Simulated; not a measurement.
# C₂H₃AlO₂: single points with varied inputs

Aim: run C₂H₃AlO₂ under a spread of inputs, and see what each costs and gives.

Program: an electronic-structure code, Gaussian basis. Level of theory: the settings change from run to run. These are calculated values, not measurements.

## 1. The molecule

The geometry comes from an earlier relaxation with PBE0-D4 in a triple-zeta def2 set; it is a stationary point, not always the lowest conformer.

8 atoms, charge 0, spin multiplicity 1.

Atoms are counted from 1 here; the program's logs count them from 0.

Angles: O2–Al1–C3 34.4°, O2–Al1–O5 68.9°, O2–Al1–H6 112.0°, O2–Al1–H7 112.4°, C3–Al1–O5 34.4°, C3–Al1–H6 117.0°, C3–Al1–H7 117.5°, O5–Al1–H6 112.0°, O5–Al1–H7 112.4°, H6–Al1–H7 125.5°, Al1–O2–C3 86.6°, Al1–C3–O2 59.0°, Al1–C3–C4 175.2°, Al1–C3–O5 59.0°, O2–C3–C4 120.8°, O2–C3–O5 118.0°, C4–C3–O5 120.9°, C3–C4–H8 111.6° and more.

## 2. r2SCANh/def2-mTZVP

Options: the search for lower states set to light.

File in.yaml:

```yaml
crystal:
  periodic: [false, false, false]
  atoms:
    - {symbol: Al, position_ang: [-0.616261, 0.462848, 1.245825]}
    - {symbol: O, position_ang: [-0.864154, 0.183777, -0.646295]}
    - {symbol: C, position_ang: [0.277041, -0.379328, -0.634730]}
    - {symbol: C, position_ang: [0.788698, -1.015132, -1.800473]}
    - {symbol: O, position_ang: [0.896789, -0.451287, 0.474423]}
    - {symbol: H, position_ang: [-0.287800, 1.968724, 1.582315]}
    - {symbol: H, position_ang: [-1.515765, -0.495485, 2.116319]}
    - {symbol: H, position_ang: [1.413553, -0.331317, -2.393285]}
basis:
  gaussian: {orbitals: def2-mTZVP}
hamiltonian: {xc: {name: r2SCANh}}
scf: {lower_state_search: light}
output: {forces: true}
```

Command:

```console
dft run in.yaml --threads 2 --pin off --events-out ev --progress --plain --max-ram 4352MiB
```

Output:

```text
Functional definition: r2SCANh
  name "r2SCANh"
  cite "Bursch, Neugebauer, Ehlert & Grimme, J. Chem. Phys. 156, 134105 (2022) doi:10.1063/5.0086040"
  cite "Furness, Kaplan, Ning, Perdew & Sun, J. Phys. Chem. Lett. 11, 8208 (2020) doi:10.1021/acs.jpclett.0c02405"
  cite "Furness, Kaplan, Ning, Perdew & Sun, J. Phys. Chem. Lett. 11, 9248 (2020) doi:10.1021/acs.jpclett.0c03077"
  parent r2scan
  parameter a = 0.1
  parameter k0 = 0.174
  parameter k1 = 0.065
  parameter a1 = 4.9479
  exchange = (1 - a)*r2scan_x(k0 = k0, k1 = k1, a1 = a1) + a*exact_x
  correlation = r2scan_c
1035 factors; their error is unknown
mean field evaluation 1: about -12804.3441 eV, gradient 5.5e1 eV
mean field evaluation 2: about -12782.4886 eV, gradient 1.1e2 eV
mean field evaluation 4: about -12809.3038 eV, gradient 4.3e0 eV
mean field evaluation 8: about -12809.3508 eV, gradient 2.8e-1 eV
mean field evaluation 16: about -12809.3510 eV, gradient 1.0e-5 eV
mean field -12809.35095801 eV, -470.7349652169 hartree, gradient 1.1e-5 eV, S^2 0.000000; 0 other end points of the search recorded, 0 dependent functions left out
the calculation of the forces begins
reference -12809.35097021 eV, -470.7349656652 hartree; 22, 22 occupied and 95, 95 virtual orbitals, 1035 factors
Total energy: -12809.35097021 eV, -470.7349656652 hartree
Atom 0 at    -0.616261     0.462848     1.245825 Å, force    -0.013311     0.005800     0.024647 eV/Å
Atom 1 at    -0.864154     0.183777    -0.646295 Å, force    -0.359821     0.155698     0.011002 eV/Å
Atom 2 at     0.277041    -0.379328    -0.634730 Å, force     0.239182    -0.142455    -0.456905 eV/Å
Atom 3 at     0.788698    -1.015132    -1.800473 Å, force    -0.019149     0.053075     0.065800 eV/Å
Atom 4 at     0.896789    -0.451287     0.474423 Å, force     0.171419    -0.037017     0.348502 eV/Å
Atom 5 at    -0.287800     1.968724     1.582315 Å, force     0.000935    -0.013652    -0.008437 eV/Å
Atom 6 at    -1.515765    -0.495485     2.116319 Å, force     0.008316     0.006407    -0.009450 eV/Å
Atom 7 at     1.413553    -0.331317    -2.393285 Å, force    -0.027571    -0.027855     0.024841 eV/Å
Dipole moment:     0.259771     0.151855    -0.321538 e Å
```

Wall time 3.4 s (2 threads of Arm Neoverse V2, shared host).

Largest force 0.535 eV/Å, dipole 2.12 D.

## 3. PBEsol/def2-mTZVPP

This run has finite nuclei, the search for lower states set to full.

in.yaml: that of step 2 with these lines changed.

```diff
@@ -12,5 +12,5 @@
 basis:
-  gaussian: {orbitals: def2-mTZVP}
-hamiltonian: {xc: {name: r2SCANh}}
-scf: {lower_state_search: light}
+  gaussian: {orbitals: def2-mTZVPP, nuclear_model: gaussian}
+hamiltonian: {xc: {name: PBEsol}}
+scf: {lower_state_search: full}
 output: {forces: true}
```

The command is unchanged.

Output:

```text
Functional definition: PBEsol
  name "PBEsol"
  cite "Perdew et al., Phys. Rev. Lett. 100, 136406 (2008) doi:10.1103/PhysRevLett.100.136406"
  cite "Perdew, Burke & Ernzerhof, Phys. Rev. Lett. 77, 3865 (1996) doi:10.1103/PhysRevLett.77.3865"
  parent pbesol
  exchange = pbesol_x
  correlation = pbesol_c
1075 factors; their error is unknown
mean field evaluation 1: about -12760.5723 eV, gradient 6.2e1 eV
mean field evaluation 2: about -12705.2333 eV, gradient 1.6e2 eV
mean field evaluation 4: about -12767.0594 eV, gradient 1.2e1 eV
mean field evaluation 8: about -12767.3675 eV, gradient 6.6e-2 eV
mean field evaluation 16: about -12767.3441 eV, gradient 1.8e-4 eV
mean field evaluation 32: about -12737.5230 eV, gradient 7.9e1 eV
mean field -12767.34412563 eV, -469.1912426001 hartree, gradient 4.8e-5 eV, S^2 0.000000; 2 other end points of the search recorded, 0 dependent functions left out
the calculation of the forces begins
reference -12767.34417239 eV, -469.1912443186 hartree; 22, 22 occupied and 101, 101 virtual orbitals, 1075 factors
Total energy: -12767.34417239 eV, -469.1912443186 hartree
Atom 0 at    -0.616261     0.462848     1.245825 Å, force    -0.163263     0.138357     0.335849 eV/Å
Atom 1 at    -0.864154     0.183777    -0.646295 Å, force    -0.856712     0.316586    -0.296897 eV/Å
Atom 2 at     0.277041    -0.379328    -0.634730 Å, force     0.487034    -0.320483    -0.946333 eV/Å
Atom 3 at     0.788698    -1.015132    -1.800473 Å, force    -0.298681    -0.164909     0.379940 eV/Å
Atom 4 at     0.896789    -0.451287     0.474423 Å, force     0.652492    -0.228432     0.663613 eV/Å
Atom 5 at    -0.287800     1.968724     1.582315 Å, force     0.046792     0.159247     0.017366 eV/Å
Atom 6 at    -1.515765    -0.495485     2.116319 Å, force    -0.093285    -0.116790     0.080240 eV/Å
Atom 7 at     1.413553    -0.331317    -2.393285 Å, force     0.225622     0.216425    -0.233776 eV/Å
Dipole moment:     0.219980     0.181954    -0.242002 e Å
```

Wall time 2.6 s (2 threads of Arm Neoverse V2, shared host).

Largest force 1.112 eV/Å, dipole 1.80 D.

## 4. revPBE0/def2-TZVPP

in.yaml: that of step 3 with these lines changed.

```diff
@@ -12,5 +12,3 @@
 basis:
-  gaussian: {orbitals: def2-mTZVPP, nuclear_model: gaussian}
-hamiltonian: {xc: {name: PBEsol}}
-scf: {lower_state_search: full}
-output: {forces: true}
+  gaussian: {orbitals: def2-TZVPP}
+hamiltonian: {xc: {name: revPBE0}}
```

Same command.

Output:

```text
Functional definition: revPBE0
  name "revPBE0"
  cite "Zhang & Yang, Phys. Rev. Lett. 80, 890 (1998) doi:10.1103/PhysRevLett.80.890"
  cite "Adamo & Barone, J. Chem. Phys. 110, 6158 (1999) doi:10.1063/1.478522"
  cite "Perdew, Burke & Ernzerhof, Phys. Rev. Lett. 77, 3865 (1996) doi:10.1103/PhysRevLett.77.3865"
  parameter a = 0.25
  parameter kappa = 1.245
  parameter beta = 0.06672455060314922
  exchange = (1 - a)*pbe_x(kappa = kappa, mu = beta*pi^2/3) + a*exact_x
  correlation = pbe_c(beta = beta)
1139 factors; their error is unknown
mean field evaluation 1: about -12805.2293 eV, gradient 5.3e1 eV
mean field evaluation 2: about -12795.6950 eV, gradient 8.8e1 eV
mean field evaluation 4: about -12809.7792 eV, gradient 2.7e0 eV
mean field evaluation 8: about -12809.8173 eV, gradient 4.2e-1 eV
mean field evaluation 16: about -12809.8176 eV, gradient 7.0e-5 eV
mean field -12809.81756627 eV, -470.7521127544 hartree, gradient 7.0e-5 eV, S^2 0.000000; 0 other end points of the search recorded, 0 dependent functions left out
reference -12809.81760819 eV, -470.7521142947 hartree; 22, 22 occupied and 186, 186 virtual orbitals, 1139 factors
Total energy: -12809.81760819 eV, -470.7521142947 hartree
```

Run time: 2.5 s. Hardware: 2 threads of Arm Neoverse V2, shared host; peak memory 0.34 GiB.

## 5. B2GP-PLYP/STO-3G

This run has coordinates scaled by 1.05.

File in.yaml:

```yaml
crystal:
  periodic: [false, false, false]
  atoms:
    - {symbol: Al, position_ang: [-0.647074, 0.485990, 1.308116]}
    - {symbol: O, position_ang: [-0.907361, 0.192966, -0.678610]}
    - {symbol: C, position_ang: [0.290893, -0.398294, -0.666466]}
    - {symbol: C, position_ang: [0.828133, -1.065889, -1.890496]}
    - {symbol: O, position_ang: [0.941628, -0.473851, 0.498144]}
    - {symbol: H, position_ang: [-0.302190, 2.067160, 1.661431]}
    - {symbol: H, position_ang: [-1.591553, -0.520259, 2.222135]}
    - {symbol: H, position_ang: [1.484230, -0.347883, -2.512949]}
basis:
  gaussian: {orbitals: STO-3G}
hamiltonian: {xc: {name: B2GP-PLYP}}
```

Launched as before.

Output:

```text
Functional definition: B2GP-PLYP
  name "B2GP-PLYP"
  cite "Karton, Tarnopolsky, Lamère, Schatz & Martin, J. Phys. Chem. A 112, 12868 (2008) doi:10.1021/jp801805p"
  cite "Becke, Phys. Rev. A 38, 3098 (1988) doi:10.1103/PhysRevA.38.3098"
  cite "Lee, Yang & Parr, Phys. Rev. B 37, 785 (1988) doi:10.1103/PhysRevB.37.785"
  parameter a = 0.65
  parameter c = 0.36
  exchange = (1 - a)*b88_x + a*exact_x
  correlation = (1 - c)*lyp_c + c*(mp2_os + mp2_ss)
426 factors; integrals over basis functions are off by at most 3.2e-5 eV
mean field evaluation 1: about -12624.7598 eV, gradient 3.9e1 eV
mean field evaluation 2: about -12624.8123 eV, gradient 3.9e1 eV
mean field evaluation 4: about -12629.5886 eV, gradient 2.0e0 eV
mean field evaluation 8: about -12629.6065 eV, gradient 2.9e-2 eV
mean field evaluation 16: about -12629.6065 eV, gradient 2.2e-5 eV
mean field -12629.60647836 eV, -464.1294774250 hartree, gradient 5.6e-6 eV, S^2 0.000000; 0 other end points of the search recorded, 0 dependent functions left out; unrestricted orbitals would lower it
9 core orbitals not correlated: weight in the atoms' cores, before any rotation towards them, 0.999 or more for the frozen orbitals, at most 0.000 for the correlated occupied ones
reference -12629.60655920 eV, -464.1294803958 hartree; 13, 13 occupied and 10, 10 virtual orbitals, 426 factors
second order -8.53706197 eV of doubles, -0.00000000 eV of singles
Total energy: -12632.67990151 eV, -464.2424236425 hartree
```

It took 0.7 s on 2 threads of Arm Neoverse V2, shared host.

## 6. r2SCANh/aug-cc-pVTZ

Set apart from the defaults: multiplicity 3, density fitting with cc-pVTZ-jkfit, D3(BJ) dispersion, relativity set to scalar.

File in.yaml:

```yaml
crystal:
  periodic: [false, false, false]
  atoms:
    - {symbol: Al, position_ang: [-0.616261, 0.462848, 1.245825]}
    - {symbol: O, position_ang: [-0.864154, 0.183777, -0.646295]}
    - {symbol: C, position_ang: [0.277041, -0.379328, -0.634730]}
    - {symbol: C, position_ang: [0.788698, -1.015132, -1.800473]}
    - {symbol: O, position_ang: [0.896789, -0.451287, 0.474423]}
    - {symbol: H, position_ang: [-0.287800, 1.968724, 1.582315]}
    - {symbol: H, position_ang: [-1.515765, -0.495485, 2.116319]}
    - {symbol: H, position_ang: [1.413553, -0.331317, -2.393285]}
basis:
  gaussian: {orbitals: aug-cc-pVTZ, fitting: {mean_field: cc-pVTZ-jkfit}}
magnetization: {spin_polarized: true, initial_magnetization: 2}
hamiltonian: {xc: {name: r2SCANh}, dispersion: d3bj, pseudopotentials: {relativity: scalar}}
output: {forces: true}
```

Same command.

Output:

```text
Warning: the engine holds no damping parameters fitted to this dispersion correction and functional, so the run takes those fitted to r2scanh beside the three-body term, which d3bj leaves out (hamiltonian.dispersion, under Limitations)
Functional definition: r2SCANh
  name "r2SCANh"
  cite "Bursch, Neugebauer, Ehlert & Grimme, J. Chem. Phys. 156, 134105 (2022) doi:10.1063/5.0086040"
  cite "Furness, Kaplan, Ning, Perdew & Sun, J. Phys. Chem. Lett. 11, 8208 (2020) doi:10.1021/acs.jpclett.0c02405"
  cite "Furness, Kaplan, Ning, Perdew & Sun, J. Phys. Chem. Lett. 11, 9248 (2020) doi:10.1021/acs.jpclett.0c03077"
  parent r2scan
  parameter a = 0.1
  parameter k0 = 0.174
  parameter k1 = 0.065
  parameter a1 = 4.9479
  exchange = (1 - a)*r2scan_x(k0 = k0, k1 = k1, a1 = a1) + a*exact_x
  correlation = r2scan_c
527 factors; integrals over basis functions are off by at most 7.5e-1 eV
mean field evaluation 1: about -12817.3641 eV, gradient 4.2e1 eV
mean field evaluation 2: about -12810.2552 eV, gradient 6.1e1 eV
mean field evaluation 4: about -12824.0800 eV, gradient 4.2e0 eV
mean field evaluation 8: about -12824.1784 eV, gradient 1.9e-1 eV
mean field evaluation 16: about -12824.1786 eV, gradient 1.1e-4 eV
mean field -12824.17858519 eV, -471.2798704653 hartree, gradient 2.2e-5 eV, S^2 2.011285; 0 other end points of the search recorded, 0 dependent functions left out
the calculation of the forces begins
reference -12824.17861161 eV, -471.2798714362 hartree; 23, 21 occupied and 280, 282 virtual orbitals, 527 factors
Total energy: -12824.21910533 eV, -471.2813595530 hartree
Relativity: scalar
Atom 0 at    -0.616261     0.462848     1.245825 Å, force     0.120042     0.091187    -0.137323 eV/Å
Atom 1 at    -0.864154     0.183777    -0.646295 Å, force    -0.018595     0.416240     0.440887 eV/Å
Atom 2 at     0.277041    -0.379328    -0.634730 Å, force    -1.050338    -1.423214     0.837504 eV/Å
Atom 3 at     0.788698    -1.015132    -1.800473 Å, force     1.167401     1.671627    -0.877782 eV/Å
Atom 4 at     0.896789    -0.451287     0.474423 Å, force    -0.163069     0.467924     0.343899 eV/Å
Atom 5 at    -0.287800     1.968724     1.582315 Å, force    -0.014207    -0.039817     0.000527 eV/Å
Atom 6 at    -1.515765    -0.495485     2.116319 Å, force     0.028374    -0.018563    -0.054825 eV/Å
Atom 7 at     1.413553    -0.331317    -2.393285 Å, force    -0.069608    -1.165384    -0.552886 eV/Å
Dipole moment:     0.190459    -0.062763    -0.334661 e Å
```

It took 20 s on 2 threads of Arm Neoverse V2, shared host; peak memory 0.68 GiB.

Largest force 2.220 eV/Å, dipole 1.87 D, ⟨S²⟩ 2.011.

(Part 1 of 2 ends here.)
